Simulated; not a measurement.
# Ga2H6S2: inputs that go wrong

Aim: try 3 inputs for Ga2H6S2 as typed, read how each ends, and find what has to change.

Program: an electronic-structure code, Gaussian basis. Level of theory: the settings change from run to run. These are calculated values, not measurements.

## Step 1: The relaxed structure

The geometry comes from an earlier relaxation with PBE0-D4 in a triple-zeta def2 set; it is a stationary point, not always the lowest conformer.

SMILES `[SH+]1[GaH2-][SH+][GaH2-]1`, 10 atoms, charge 0, spin multiplicity 1.

Atoms are counted from 1 here; the program's logs count them from 0.

Bond lengths: S1–Ga2 2.404 Å, S1–Ga4 2.404 Å, S1–H5 1.343 Å, Ga2–S3 2.404 Å, Ga2–H6 1.559 Å, Ga2–H7 1.560 Å, S3–Ga4 2.404 Å, S3–H8 1.343 Å, Ga4–H9 1.559 Å, Ga4–H10 1.560 Å. Angles: Ga2–S1–Ga4 84.2°, Ga2–S1–H5 95.9°, Ga4–S1–H5 95.9°, S1–Ga2–S3 94.5°, S1–Ga2–H6 105.2°, S1–Ga2–H7 108.4°, S3–Ga2–H6 105.2°, S3–Ga2–H7 108.4°, H6–Ga2–H7 129.5°, Ga2–S3–Ga4 84.2°, Ga2–S3–H8 95.9°, Ga4–S3–H8 95.9°, S1–Ga4–S3 94.5°, S1–Ga4–H9 105.2°, S1–Ga4–H10 108.4°, S3–Ga4–H9 105.2°, S3–Ga4–H10 108.4°, H9–Ga4–H10 129.5°.

## Step 2: Attempt 1

Input file in.yaml:

```yaml
crystal:
  periodic: [false, false, false]
  atoms:
    - {symbol: S, position_ang: [-0.542065, 1.329630, -1.015540]}
    - {symbol: Ga, position_ang: [0.733145, -0.687089, -1.306165]}
    - {symbol: S, position_ang: [0.474872, -1.401503, 0.974346]}
    - {symbol: Ga, position_ang: [-1.195427, 0.324527, 1.067897]}
    - {symbol: H, position_ang: [0.465206, 2.058906, -0.508101]}
    - {symbol: H, position_ang: [-0.182553, -1.634516, -2.138548]}
    - {symbol: H, position_ang: [2.226654, -0.296894, -1.533851]}
    - {symbol: H, position_ang: [1.475243, -0.653687, 1.468273]}
    - {symbol: H, position_ang: [-2.545395, -0.395112, 0.770078]}
    - {symbol: H, position_ang: [-0.826581, 1.304640, 2.224612]}
basis:
  gaussian: {orbitals: ANO-RCC-VTZP}
total_charge: 4
hamiltonian: {xc: {name: r2SCAN0}, dispersion: d3bjatm}
scf: {lower_state_search: light}
output: {forces: true}
```

Started as:

```sh
$ dft run in.yaml --threads 4 --pin off --events-out ev --progress --plain --max-ram 11315MiB
```

Standard output:

```text
Functional definition: r2SCAN0
  name "r2SCAN0"
  cite "Bursch, Neugebauer, Ehlert & Grimme, J. Chem. Phys. 156, 134105 (2022) doi:10.1063/5.0086040"
  cite "Furness, Kaplan, Ning, Perdew & Sun, J. Phys. Chem. Lett. 11, 8208 (2020) doi:10.1021/acs.jpclett.0c02405"
  cite "Furness, Kaplan, Ning, Perdew & Sun, J. Phys. Chem. Lett. 11, 9248 (2020) doi:10.1021/acs.jpclett.0c03077"
  parent r2scan
  parameter a = 0.25
  parameter k0 = 0.174
  parameter k1 = 0.065
  parameter a1 = 4.9479
  exchange = (1 - a)*r2scan_x(k0 = k0, k1 = k1, a1 = a1) + a*exact_x
  correlation = r2scan_c
2138 factors; their error is unknown
mean field evaluation 1: about -127520.5032 eV, gradient 8.3e1 eV
mean field evaluation 2: about -127471.7551 eV, gradient 1.4e2 eV
mean field evaluation 4: about -127542.5983 eV, gradient 2.2e1 eV
mean field evaluation 8: about -127543.5060 eV, gradient 5.8e0 eV
mean field evaluation 16: about -127543.6702 eV, gradient 1.0e-1 eV
mean field evaluation 32: about -127544.6999 eV, gradient 1.7e0 eV
mean field -127544.86525738 eV, -4687.1873451939 hartree, gradient 2.3e-5 eV, S^2 0.000000; 4 other end points of the search recorded, 0 dependent functions left out
the calculation of the forces begins
reference -127544.86527487 eV, -4687.1873458368 hartree; 48, 48 occupied and 190, 190 virtual orbitals, 2138 factors
Total energy: -127544.97221088 eV, -4687.1912756625 hartree
Relativity: scalar
Atom 0 at    -0.542065     1.329630    -1.015540 Å, force     0.276940     0.105208     0.180104 eV/Å
Atom 1 at     0.733145    -0.687089    -1.306165 Å, force    -0.154218    -0.231441    -0.692894 eV/Å
Atom 2 at     0.474872    -1.401503     0.974346 Å, force    -0.841644    -2.455211     0.362426 eV/Å
Atom 3 at    -1.195427     0.324527     1.067897 Å, force    -0.741982     0.076940     0.030543 eV/Å
Atom 4 at     0.465206     2.058906    -0.508101 Å, force     0.554381     1.447024    -0.166234 eV/Å
Atom 5 at    -0.182553    -1.634516    -2.138548 Å, force    -0.916743    -1.200747    -0.560173 eV/Å
Atom 6 at     2.226654    -0.296894    -1.533851 Å, force     1.595492     0.903937    -0.124765 eV/Å
Atom 7 at     1.475243    -0.653687     1.468273 Å, force     0.751455     1.020378     0.175670 eV/Å
Atom 8 at    -2.545395    -0.395112     0.770078 Å, force    -1.205330    -1.049343    -0.204818 eV/Å
Atom 9 at    -0.826581     1.304640     2.224612 Å, force     0.681649     1.383255     1.000140 eV/Å
Dipole moment:     0.396481     0.352273     0.171972 e Å
```

Run time: 61 s. Hardware: 4 threads of Arm Neoverse V2, shared host; peak memory 1.4 GiB.

What is wrong: The run converged, but a converged run isn't a right one. The charge is far from anything that the molecule holds. It asks for charge +4; the species has 0. Its energy belongs to another ion. To mend it, type the charge that the molecule really has.

## Step 3: Attempt 2

Input file in.yaml:

```yaml
crystal:
  periodic: [false, false, false]
  atoms:
    - {symbol: S, position_ang: [-1.105887, 2.741384, -2.208495]}
    - {symbol: Ga, position_ang: [1.615830, -1.534862, -2.868713]}
    - {symbol: S, position_ang: [1.131710, -3.208510, 2.055727]}
    - {symbol: Ga, position_ang: [-2.540039, 0.724544, 2.288823]}
    - {symbol: H, position_ang: [1.036165, 4.520640, -1.177885]}
    - {symbol: H, position_ang: [-0.429315, -3.567337, -4.614825]}
    - {symbol: H, position_ang: [4.829336, -0.774544, -3.381377]}
    - {symbol: H, position_ang: [3.362046, -1.308398, 3.214875]}
    - {symbol: H, position_ang: [-5.542439, -0.851540, 1.657446]}
    - {symbol: H, position_ang: [-1.864146, 2.798660, 4.784608]}
basis:
  gaussian: {orbitals: def2-mTZVP}
total_charge: 1
magnetization: {spin_polarized: true, initial_magnetization: 1}
hamiltonian: {xc: {name: r2SCAN}}
accuracy: high
```

Launched as before.

Standard output:

```text
Functional definition: r2SCAN
  name "r2SCAN"
  cite "Furness, Kaplan, Ning, Perdew & Sun, J. Phys. Chem. Lett. 11, 8208 (2020) doi:10.1021/acs.jpclett.0c02405"
  cite "Furness, Kaplan, Ning, Perdew & Sun, J. Phys. Chem. Lett. 11, 9248 (2020) doi:10.1021/acs.jpclett.0c03077"
  parent r2scan
  parameter k0 = 0.174
  parameter k1 = 0.065
  parameter a1 = 4.9479
  exchange = r2scan_x(k0 = k0, k1 = k1, a1 = a1)
  correlation = r2scan_c
2272 factors; integrals over basis functions are off by at most 1.6e-7 eV
mean field evaluation 1: about -126414.2986 eV, gradient 5.6e1 eV
mean field evaluation 2: about -125865.0895 eV, gradient 1.2e2 eV
mean field evaluation 4: about -126224.0485 eV, gradient 1.2e2 eV
mean field evaluation 8: about -126484.2491 eV, gradient 1.5e1 eV
mean field evaluation 16: about -126494.0464 eV, gradient 3.2e0 eV
mean field evaluation 32: about -126494.3263 eV, gradient 5.4e-5 eV
mean field evaluation 64: about -126481.2025 eV, gradient 3.0e1 eV
Error: SIGTERM received: run cancelled behind 87 evaluations of the mean field
```

Wall time 91 s (4 threads of Arm Neoverse V2, shared host).

What is wrong: Time ran out. The geometry is stretched to more than twice its size. The shortest distance is 2.97 Å (S1–H5), against 1.34 Å in the relaxed molecule. It also asks for charge 1 and multiplicity 2, another species or state than the molecule above. Its coordinates are also moved off the relaxed structure (shortest distance 2.97 Å, against 1.34 Å), and have to be restored too. Cure: use the relaxed coordinates, and set charge and spin to those of the species named.

## Step 4: Attempt 3

Input file in.yaml:

```yaml
crystal:
  periodic: [false, false, false]
  atoms:
    - {symbol: S, position_ang: [-0.542065, 1.329630, -1.015540]}
    - {symbol: Ga, position_ang: [0.733145, -0.687089, -1.306165]}
    - {symbol: S, position_ang: [0.474872, -1.401503, 0.974346]}
    - {symbol: Ga, position_ang: [-1.195427, 0.324527, 1.067897]}
    - {symbol: H, position_ang: [0.465206, 2.058906, -0.508101]}
    - {symbol: H, position_ang: [-0.182553, -1.634516, -2.138548]}
    - {symbol: H, position_ang: [2.226654, -0.296894, -1.533851]}
    - {symbol: H, position_ang: [1.475243, -0.653687, 1.468273]}
    - {symbol: H, position_ang: [-2.545395, -0.395112, 0.770078]}
    - {symbol: H, position_ang: [-0.826581, 1.304640, 2.224612]}
basis:
  gaussian: {orbitals: x2c-TZVPPall}
hamiltonian: {xc: {name: HF}, pseudopotentials: {relativity: scalar}}
smearing: {width: 0.1}
output: {forces: true}
```

Same command.

Standard output:

```text
Error: YAML parse error: error: line 17 column 1: unknown field `smearing`, expected one of crystal, accuracy, basis, kpoints, hamiltonian, magnetization, projection, total_charge, correlation, batch, efield, external_charges, scf, relax, neb, saddle, md, ramp, phonons, dielectric, real_time, elastic, magnetic_configurations, gw, evaluate, workflow, output, checkpoint, execution
  --> <input>:17:1
   |
15 |   gaussian: {orbitals: x2c-TZVPPall}
16 | hamiltonian: {xc: {name: HF}, pseudopotentials: {relativity: scal…
17 | smearing: {width: 0.1}
   | ^ unknown field `smearing`, expected one of crystal, accuracy, basis, kpoints, hamiltonian, magnetization, projection, total_charge, correlation, batch, efield, external_charges, scf, relax, neb, saddle, md, ramp, phonons, dielectric, real_time, elastic, magnetic_configurations, gw, evaluate, workflow, output, checkpoint, execution
18 | output: {forces: true}
   |
```

It took 0.05 s on 4 threads of Arm Neoverse V2, shared host.

**Diagnosis.** The program refused the input. The input holds a key that doesn't belong there. To mend it, remove the key, or spell it as the input reference has it.

## Step 5: How the tries ended

```csv
attempt,level,ended,cause,time
1,r2SCAN0/ANO-RCC-VTZP,converged,the charge is far from anything that the molecule holds,61 s
2,r2SCAN/def2-mTZVP,timeout,the geometry is stretched to more than twice its size,91 s
3,HF/x2c-TZVPPall,refused,the input holds a key that doesn't belong there,0.05 s
```

**Reading.** 1 converged, 1 timeout, 1 refused. A refusal costs next to no computing time. The dangerous case is the input that converges on a wrong geometry, charge, spin, basis or grid: often only a look at the input shows it.
